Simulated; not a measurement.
# Mg2NiH4: lattice vibrations and screening, part 3 of 4

Aim: for Mg2NiH4, find the equilibrium cell, relax to small forces and stress and compute the phonons at Γ and, if it has a gap, its response to an electric field.

DFT LDA, scalar-relativistic, plane waves, PAW.

## (4) A stricter relaxation

Response functions are second derivatives at a minimum, so forces and stress are first brought close to zero on the mesh and occupations that the response runs use.

input.yaml

```yaml
crystal:
  lattice:
    - [6.9727330366, -3.1335027374, 0.0154894896]
    - [6.9727330366, 3.1335027374, 0.0154894896]
    - [-2.4801157372, 0.0, 5.8297605036]
  atoms:
    - { symbol: Mg, position: [0.7761435092, 0.7500776244, 0.0809777639] }
    - { symbol: Mg, position: [0.2499223756, 0.2238564908, 0.4190222361] }
    - { symbol: Mg, position: [0.2238564908, 0.2499223756, 0.9190222361] }
    - { symbol: Mg, position: [0.7500776244, 0.7761435092, 0.5809777639] }
    - { symbol: Mg, position: [0.9844616239, 0.0155383761, 0.25] }
    - { symbol: Mg, position: [0.0155383761, 0.9844616239, 0.75] }
    - { symbol: Mg, position: [0.4831611531, 0.5168388469, 0.25] }
    - { symbol: Mg, position: [0.5168388469, 0.4831611531, 0.75] }
    - { symbol: Ni, position: [0.888406006, 0.3493742154, 0.081532197] }
    - { symbol: Ni, position: [0.6506257846, 0.111593994, 0.418467803] }
    - { symbol: Ni, position: [0.111593994, 0.6506257846, 0.918467803] }
    - { symbol: Ni, position: [0.3493742154, 0.888406006, 0.581532197] }
    - { symbol: H, position: [0.8983227992, 0.5147394978, 0.3047233035] }
    - { symbol: H, position: [0.4852605022, 0.1016772008, 0.1952766965] }
    - { symbol: H, position: [0.1016772008, 0.4852605022, 0.6952766965] }
    - { symbol: H, position: [0.5147394978, 0.8983227992, 0.8047233035] }
    - { symbol: H, position: [0.8278751184, 0.44818688, 0.8722172064] }
    - { symbol: H, position: [0.55181312, 0.1721248816, 0.6277827936] }
    - { symbol: H, position: [0.1721248816, 0.55181312, 0.1277827936] }
    - { symbol: H, position: [0.44818688, 0.8278751184, 0.3722172064] }
    - { symbol: H, position: [0.7232752728, 0.2877314643, 0.040396464] }
    - { symbol: H, position: [0.7122685357, 0.2767247272, 0.459603536] }
    - { symbol: H, position: [0.2767247272, 0.7122685357, 0.959603536] }
    - { symbol: H, position: [0.2877314643, 0.7232752728, 0.540396464] }
    - { symbol: H, position: [0.1381419921, 0.1111481108, 0.0790904041] }
    - { symbol: H, position: [0.8888518892, 0.8618580079, 0.4209095959] }
    - { symbol: H, position: [0.8618580079, 0.8888518892, 0.9209095959] }
    - { symbol: H, position: [0.1111481108, 0.1381419921, 0.5790904041] }
basis:
  ecutwfc: 420
kpoints:
  mp_grid: { grid: [6, 6, 6] }
hamiltonian:
  xc: lda
scf:
  occupations: { method: fixed }
output:
  forces: true
  stress: true
  eigenvalues: true
relax:
  adjacent_minimum: "off"
  f_tol: 0.001
  max_steps: 60
  cell: { stress_tol: 0.01 }
```

Run with:

```
dft run input.yaml --threads 8 --pin off --max-ram 22528MiB --backend cpu --events-out ev --progress --plain --runs-dir out
```

What it wrote:

```text
Warning: RAYON_NUM_THREADS=8 ignored (pool sized by the plan → 8); use --threads N
Engine: dft, x86_64-unknown-linux-gnu
Pseudopotentials: kind: paw
Pseudopotential: Mg, paw, valence charge 10, recommended cutoff 420 eV (normal), Mg.paw
Pseudopotential: Ni, paw, valence charge 18, recommended cutoff 420 eV (normal), Ni.paw
Pseudopotential: H, paw, valence charge 1, recommended cutoff 420 eV (normal), H.paw
Functional definition: SPW92
  exchange = slater_x
  correlation = pw_c
Crystal: 28 atoms, lattice volume = 254.991 Å³
Basis set: ecut = 420 eV, 5003 PW (Γ)
Bands: 112, of which v1, the nominal top of the filled ones, is band 84 counted from 1 (83 counted from 0)
Symmetry: 4 space group operations
Space group: C2/c (ITA 15), of the structure as read, at distance tolerance 6.3e-5 Å
k-points: 68 of 216
Non-local potential: Mg, projectors of the file, l = 0: 3, l = 1: 2, l = 2: 1
Non-local potential: Ni, projectors of the file, l = 0: 3, l = 1: 2, l = 2: 3, l = 3: 1
Non-local potential: H, projectors of the file, l = 0: 2, l = 1: 1
PAW form: soft (Blöchl's): semilocal exchange-correlation on the pseudo side does not see the compensation charge
PAW frozen core: Mg, regenerated for the run's functional, and the local potential with it (the file was generated under x = pbe(κ = 0.804, μ = 0.2195149727645171), c = pbe(β = 0.06672455060314922))
PAW frozen core: Ni, regenerated for the run's functional, and the local potential with it (the file was generated under x = pbe(κ = 0.804, μ = 0.2195149727645171), c = pbe(β = 0.06672455060314922))
PAW one-centre angular grid: Mg, 110 points (default); XC on 64 Gauss nodes
PAW one-centre angular grid: Ni, 590 points (default); XC on 64 Gauss nodes
PAW one-centre angular grid: H, 110 points (default); XC on 64 Gauss nodes
Initial density: superposition of atomic densities (neutral atoms: chi_scale 0, normalization atom), corrected by the library's trained network
Initial wavefunctions: pseudopotential atomic-orbital guess
Functional: x = slater, c = lda
SCF iter   1: F=—  HF=-38565.363952 eV  |F-HF|=—  |Δ(HF+E_count)|=         —  Δρ=1.10e-2  dr2=2.34e-1  ethr=1.77e-3  ⟨swp⟩=5.0  Hψ=23901  notcnv=0  defer=1750
preconditioner: auto → Resta (q_TF=auto, 2.545 Å⁻¹)  ε∞=5.7  [insulator: Δε(μ)=1.508 eV  Ē_g=9.102 eV  n_scr=68 (ndim 8)  ℏωp=19.7 eV  f_vac=0.015  ε∞_Penn≈5.7]
SCF iter   2: F=—  HF=-38565.278188 eV  |F-HF|=—  |Δ(HF+E_count)|=   8.58e-2  Δρ=6.57e-3  dr2=7.15e-2  ethr=1.39e-4  ⟨swp⟩=3.0  Hψ=14219  notcnv=0  defer=1768
SCF iter   3: F=—  HF=-38565.294372 eV  |F-HF|=—  |Δ(HF+E_count)|=   1.62e-2  Δρ=1.38e-2  dr2=3.47e-1  ethr=4.26e-5  ⟨swp⟩=2.8  Hψ=12107  notcnv=0  defer=1743  recentre
SCF iter   4: F=—  HF=-38565.253765 eV  |F-HF|=—  |Δ(HF+E_count)|=   4.06e-2  Δρ=1.96e-3  dr2=8.19e-3  ethr=4.26e-5  ⟨swp⟩=2.9  Hψ=11293  notcnv=0  defer=1764
SCF iter   5: F=—  HF=-38565.252538 eV  |F-HF|=—  |Δ(HF+E_count)|=   1.23e-3  Δρ=3.77e-4  dr2=4.48e-4  ethr=4.87e-6  ⟨swp⟩=2.0  Hψ=8908  notcnv=0  defer=1768
SCF iter   6: F=—  HF=-38565.252519 eV  |F-HF|=—  |Δ(HF+E_count)|=   1.82e-5  Δρ=5.19e-4  dr2=4.72e-4  ethr=2.67e-7  ⟨swp⟩=2.0  Hψ=8584  notcnv=0  defer=1492
SCF iter   7: F=—  HF=-38565.252476 eV  |F-HF|=—  |Δ(HF+E_count)|=   4.37e-5  Δρ=2.82e-5  dr2=1.78e-6  ethr=2.67e-7  ⟨swp⟩=2.0  Hψ=7485  notcnv=0  defer=1488
SCF iter   8: F=—  HF=-38565.252367 eV  |F-HF|=—  |Δ(HF+E_count)|=   1.09e-4  Δρ=3.57e-5  dr2=2.36e-6  ethr=1.06e-9  ⟨swp⟩=2.0  Hψ=11840  notcnv=0  defer=1488
SCF iter   9: F=—  HF=-38565.252367 eV  |F-HF|=—  |Δ(HF+E_count)|=   1.04e-7  Δρ=1.06e-5  dr2=2.23e-7  ethr=1.06e-9  ⟨swp⟩=2.0  Hψ=7972  notcnv=0  defer=1488
SCF iter  10: F=-38565.252367 eV  HF=-38565.252367 eV  |F-HF|=1.98e-8  |Δ(HF+E_count)|=   8.89e-9  Δρ=3.53e-6  dr2=2.40e-8  ethr=5.95e-11  ⟨swp⟩=12.6  Hψ=42095  notcnv=0
SCF 1 converged in 10 iterations: F = -38565.252367 eV  dr2 = 2.40e-8
relax step   1: F+E_penalty+E_count = -38565.25236703 eV  Δ(F+E_penalty+E_count) = +0.000e0 eV  max|allowed force component| = 2.620e-3 eV/Å  Δτ_max = 0.0000 Å  P = -0.026 GPa  Ω = 254.991 Å³  (10 SCF iters, dr2 threshold 1.00e-7 eV, accepted)
[... 13 lines left out ...]
relax step   2: F+E_penalty+E_count = -38565.25246990 eV  Δ(F+E_penalty+E_count) = -1.029e-4 eV  max|allowed force component| = 1.192e-3 eV/Å  Δτ_max = 0.0005 Å  P = +0.000 GPa  Ω = 254.888 Å³  energy of the carried Pulay correction = +8.942e-5 eV  (7 SCF iters, dr2 threshold 2.62e-9 eV, accepted)
[... 9 lines left out ...]
relax step   3: F+E_penalty+E_count = -38565.25247175 eV  Δ(F+E_penalty+E_count) = -1.848e-6 eV  max|allowed force component| = 4.495e-4 eV/Å  Δτ_max = 0.0003 Å  P = +0.001 GPa  Ω = 254.888 Å³  energy of the carried Pulay correction = +8.940e-5 eV  (6 SCF iters, dr2 threshold 8.88e-11 eV, accepted)
[... 10 lines left out ...]
relax step   4: F+E_penalty+E_count = -38565.25239260 eV  Δ(F+E_penalty+E_count) = +7.915e-5 eV  max|allowed force component| = 4.491e-4 eV/Å  Δτ_max = 0.0000 Å  P = +0.001 GPa  Ω = 254.888 Å³  stress off target by 3.41e-3 GPa  SCF on the basis re-selected at this cell (its energy is not comparable with the rows above)  (5 SCF iters)
basis re-selected at this cell: Δ(F+E_penalty+E_count) = +7.915e-5 eV, ΔP = -0.000 GPa vs the last step (what re-selecting the basis moved, of the pressure what is left beyond the Pulay correction that the steps carried, after the strain that the cell walked since its last selection, with what the two solves' SCF thresholds leave and, on support functions, any second-order correction that the steps lacked; it is no measure of the basis error at this ecutwfc). This SCF's stress stands 3.41e-3 GPa from its target on what of the cell is left free (relax.cell.stress_tol is 1.00e-2 GPa) and its largest allowed force component is 4.49e-4 eV/Å (relax.f_tol is 1.00e-3 eV/Å): within both
SCF converged after 5 iterations
Free energy (F): -38565.252393 eV
Harris-Foulkes:  -38565.252393 eV  (|F-HF|=7.28e-12)
Internal energy: -38565.252393 eV  (E = F + TS)
E sigma→0 (E₀):  -38565.252393 eV
Fermi energy:    6.935517 eV
--- Per-component energies (eV) ---
  E_band       = -4618.455217
  E_kinetic    = 1982.426509
  E_local      = -33117.572927  (includes V_loc(G=0)·N_el)
  E_nonlocal   = 3333.086847
  E_hartree    = 13227.592494
  E_xc         = -724.168004
  E_vxc        = -940.601401  (∫ρ·V_xc dr)
  E_paw        = -8424.126005  (= ΣΔE_a)
  E_vpaw       = -2330.962026  (= ΣTr[D̂ρ^β])
  E_aug_tail   = -0.017453  (compensation charges beyond the density's cutoff)
  E_ewald      = -14845.414171
  E_core_change = 2.940317  (= ΣΔE_core)
  E_smearing   = -0.000000  (= −TS)
  E_closure    = -0.000000  (closes the sum)
  Σ components = -38565.252393   (vs F -38565.252393, Δ=0.00e0)
--- Forces (eV/Å), atoms counted from 1 ---
  atom   1  Mg    -0.00044913    -0.00019323     0.00021885
  atom   2  Mg     0.00044913    -0.00019323    -0.00021885
  atom   3  Mg     0.00044913     0.00019323    -0.00021885
  atom   4  Mg    -0.00044913     0.00019323     0.00021885
  atom   5  Mg     0.00000000     0.00026173     0.00000000
  atom   6  Mg     0.00000000    -0.00026173     0.00000000
  atom   7  Mg     0.00000000    -0.00019285     0.00000000
  atom   8  Mg     0.00000000     0.00019285     0.00000000
  atom   9  Ni    -0.00000826     0.00026366    -0.00023106
  atom  10  Ni     0.00000826     0.00026366     0.00023106
  atom  11  Ni     0.00000826    -0.00026366     0.00023106
  atom  12  Ni    -0.00000826    -0.00026366    -0.00023106
  atom  13  H     -0.00016154     0.00001547    -0.00016107
  atom  14  H      0.00016154     0.00001547     0.00016107
  atom  15  H      0.00016154    -0.00001547     0.00016107
  atom  16  H     -0.00016154    -0.00001547    -0.00016107
  atom  17  H     -0.00010235    -0.00028462    -0.00010806
  atom  18  H      0.00010235    -0.00028462     0.00010806
  atom  19  H      0.00010235     0.00028462     0.00010806
  atom  20  H     -0.00010235     0.00028462    -0.00010806
  atom  21  H      0.00029664     0.00002171    -0.00000134
  atom  22  H     -0.00029664     0.00002171     0.00000134
  atom  23  H     -0.00029664    -0.00002171     0.00000134
  atom  24  H      0.00029664    -0.00002171    -0.00000134
  atom  25  H     -0.00013808     0.00016079     0.00008374
  atom  26  H      0.00013808     0.00016079    -0.00008374
  atom  27  H      0.00013808    -0.00016079    -0.00008374
  atom  28  H     -0.00013808    -0.00016079     0.00008374
  max |Σ_I F_I| component: 8.13e-20 eV/Å
--- Stress (GPa, compression-positive) ---
       -0.000907       0.000000      -0.000020
        0.000000       0.000572       0.000000
       -0.000020       0.000000       0.003414
  P = ⅓ Tr σ = 0.0010 GPa (0.010 kbar)
--- Band table (eV; the first three rows and the last of 68) ---
  k-point 0: bands = ["-95.2404", "-95.2404", "-95.2404", "-95.2404", "-67.7677", "-67.7667", "-67.7665", "-67.7656", "-67.7249", "-67.7237", "-67.6079", "-67.6067", "-56.1205", "-56.1205", "-56.1205", "-56.1204", "-56.0959", "-56.0959", "-56.0959", "-56.0958", "-56.0234", "-56.0234", "-56.0234", "-56.0234", "-35.2283", "-35.2250", "-35.2228", "-35.2186", "-35.2041", "-35.2009", "-35.1896", "-35.1893", "-35.1728", "-35.1717", "-35.1671", "-35.1657", "-35.1646", "-35.1606", "-35.1527", "-35.1491", "-35.1470", "-35.1410", "-35.0423", "-35.0414", "-35.0397", "-35.0390", "-35.0364", "-35.0225", "-2.5326", "0.1728", "0.3007", "0.5506", "0.7166", "1.0332", "1.1327", "1.3265", "1.6260", "1.7965", "1.9259", "2.3769", "2.5283", "2.7838", "3.0751", "3.1251", "4.2563", "4.4657", "4.5906", "4.6121", "4.7964", "4.8201", "4.8362", "5.1909", "5.2076", "5.2284", "5.2995", "5.4391", "5.5165", "5.5752", "5.6542", "5.7189", "5.8523", "6.5106", "6.7855", "6.9355", "9.1049", "9.1831", "9.4453", "9.8470", "10.2929", "10.4556", "11.0464", "11.0694", "11.4049", "11.4272", "11.8798", "11.9063", "12.0462", "12.2932", "12.5545", "13.0184", "13.0400", "13.7088", "13.7118", "13.7468", "15.4635", "15.5555", "15.5848", "15.7129", "15.7360", "16.1484", "16.3010", "16.8734"]
[... 3 lines left out ...]
--- Relaxed structure (3 steps of the walk, 3 accepted, 1 SCFs on fresh bases) ---
  F+E_penalty+E_count = -38565.25239260 eV   max|allowed force component| = 4.491e-4 eV/Å   (the final SCF, on the basis selected at the relaxed cell)
  cell:  # Å, volume = 254.8882 Å³
    - [6.971601942544993, -3.133208429675912, 0.015583841625204597]
    - [6.971601942544993, 3.133208429675912, 0.015583841625204597]
    - [-2.479632578759116, -1.9554541044098095e-19, 5.828879845362404]
  atoms:
    - { symbol: Mg, position: [0.7761486538617539, 0.7500490036571945, 0.08100981439592529] }
    - { symbol: Mg, position: [0.24995099634280543, 0.2238513461382461, 0.41899018560407475] }
    - { symbol: Mg, position: [0.2238513461382461, 0.24995099634280543, 0.9189901856040747] }
    - { symbol: Mg, position: [0.7500490036571945, 0.7761486538617539, 0.5810098143959254] }
    - { symbol: Mg, position: [0.9844364378493455, 0.015563562150654582, 0.25000000000000006] }
    - { symbol: Mg, position: [0.01556356215065452, 0.9844364378493455, 0.75] }
    - { symbol: Mg, position: [0.48318937053239686, 0.5168106294676034, 0.25000000000000006] }
    - { symbol: Mg, position: [0.5168106294676034, 0.4831893705323968, 0.75] }
    - { symbol: Ni, position: [0.8883715755227544, 0.3494058298268306, 0.08153222227737951] }
    - { symbol: Ni, position: [0.6505941701731693, 0.11162842447724557, 0.41846777772262056] }
    - { symbol: Ni, position: [0.11162842447724552, 0.6505941701731692, 0.9184677777226204] }
    - { symbol: Ni, position: [0.34940582982683066, 0.8883715755227545, 0.5815322222773796] }
    - { symbol: H, position: [0.8982911487748174, 0.5147858648100102, 0.3048002434092871] }
    - { symbol: H, position: [0.48521413518998957, 0.10170885122518247, 0.19519975659071287] }
    - { symbol: H, position: [0.10170885122518245, 0.4852141351899896, 0.6951997565907128] }
    - { symbol: H, position: [0.5147858648100103, 0.8982911487748175, 0.8048002434092871] }
    - { symbol: H, position: [0.8278763625374115, 0.4481303139780318, 0.8721259567180214] }
    - { symbol: H, position: [0.5518696860219682, 0.17212363746258852, 0.6278740432819786] }
    - { symbol: H, position: [0.1721236374625885, 0.5518696860219681, 0.12787404328197854] }
    - { symbol: H, position: [0.4481303139780318, 0.8278763625374116, 0.3721259567180214] }
    - { symbol: H, position: [0.7231959255031789, 0.28780626051702474, 0.04038653604509544] }
    - { symbol: H, position: [0.7121937394829752, 0.2768040744968212, 0.45961346395490454] }
    - { symbol: H, position: [0.2768040744968212, 0.7121937394829752, 0.9596134639549047] }
    - { symbol: H, position: [0.28780626051702474, 0.7231959255031789, 0.5403865360450955] }
    - { symbol: H, position: [0.13811324420029236, 0.11115595763525882, 0.07908495389754161] }
    - { symbol: H, position: [0.8888440423647412, 0.8618867557997076, 0.42091504610245833] }
    - { symbol: H, position: [0.8618867557997076, 0.8888440423647412, 0.9209150461024583] }
    - { symbol: H, position: [0.11115595763525882, 0.13811324420029236, 0.5790849538975417] }
```

Wall time 94 s (8 threads of Intel Xeon Platinum 8259CL at 2.50GHz (Skylake/Cascade Lake), shared host); peak memory 2.3 GiB.

Step by step:

| step | energy from step 1 (eV/cell) | largest force component (eV/Å) | pressure (GPa) | volume (Å³) |
| --- | --- | --- | --- | --- |
| 1 | 0.0000 | 0.0026 | -0.03 | 254.99 |
| 2 | -0.0001 | 0.0012 | 0.00 | 254.89 |
| 3 | -0.0001 | 0.0004 | 0.00 | 254.89 |
| 4 | 0.0000 | 0.0004 | 0.00 | 254.89 |

Step 1 is the start. Step 4 repeats the geometry before it on a plane-wave basis chosen anew for that cell, so its energy need not be comparable with the rows above.

|  | before | after | change |
| --- | --- | --- | --- |
| a (Å) | 7.644 | 7.643 | 0.0 % |
| b (Å) | 7.644 | 7.643 | 0.0 % |
| c (Å) | 6.335 | 6.334 | 0.0 % |
| volume (Å³/atom) | 9.11 | 9.10 | 0.0 % |
| shortest distance (Å) | 1.532 | 1.531 | 0.0 % |
| space group (0.01 Å) | C2/c | C2/c | same |

Forces and stress were held to the start's 4 operations: a distortion of lower symmetry was not tested.

[end of part 3 of 4]
